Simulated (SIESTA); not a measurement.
# NaAlO3: equation of state with PBEsol

Crystal: NaAlO3.

```
CELL_PARAMETERS angstrom
3.75438 0.00000 0.00000
0.00000 3.75438 0.00000
0.00000 0.00000 3.75438
ATOMIC_POSITIONS crystal
Al 0.50000 0.50000 0.50000
Na 0.00000 0.00000 0.00000
O 0.00000 0.50000 0.50000
O 0.50000 0.00000 0.50000
O 0.50000 0.50000 0.00000
```

The cell comes from a database or a generator and needn't be the stable form of this composition.

```yaml
Program: SIESTA 5.4.2
Task: equation of state
Functional: PBEsol
Potentials_or_basis: PseudoDojo 0.4 standard (PBEsol files)
Basis: DZP (energy shift 0.003 Ry; two zetas on semicore shells)
Grid_cutoff: 800 Ry
Energy_shift: 0.003 Ry
k_mesh: 7 × 7 × 7
Occupations: fermi-dirac, width 0.05 eV
Spin: no spin polarisation
```

```
Equilibrium volume                      : 10.20 Å³/atom
Bulk modulus                            : 140 GPa
Pressure derivative of the bulk modulus : 4.4
```

Energy against volume, from the lowest point:
```
volume (Å³/atom)  energy (meV/atom)
           9.949               2.82
          10.161               0.00
          10.372               1.11
          10.584               5.71
          10.796              13.52
          11.007              24.08
          11.219              37.19
```

All runs of the series together: 12 min on 1 thread of Arm Neoverse V2, with other jobs on the host.

Caveat: the basis of atomic orbitals isn't converged, which shifts pressures, moduli and gaps.
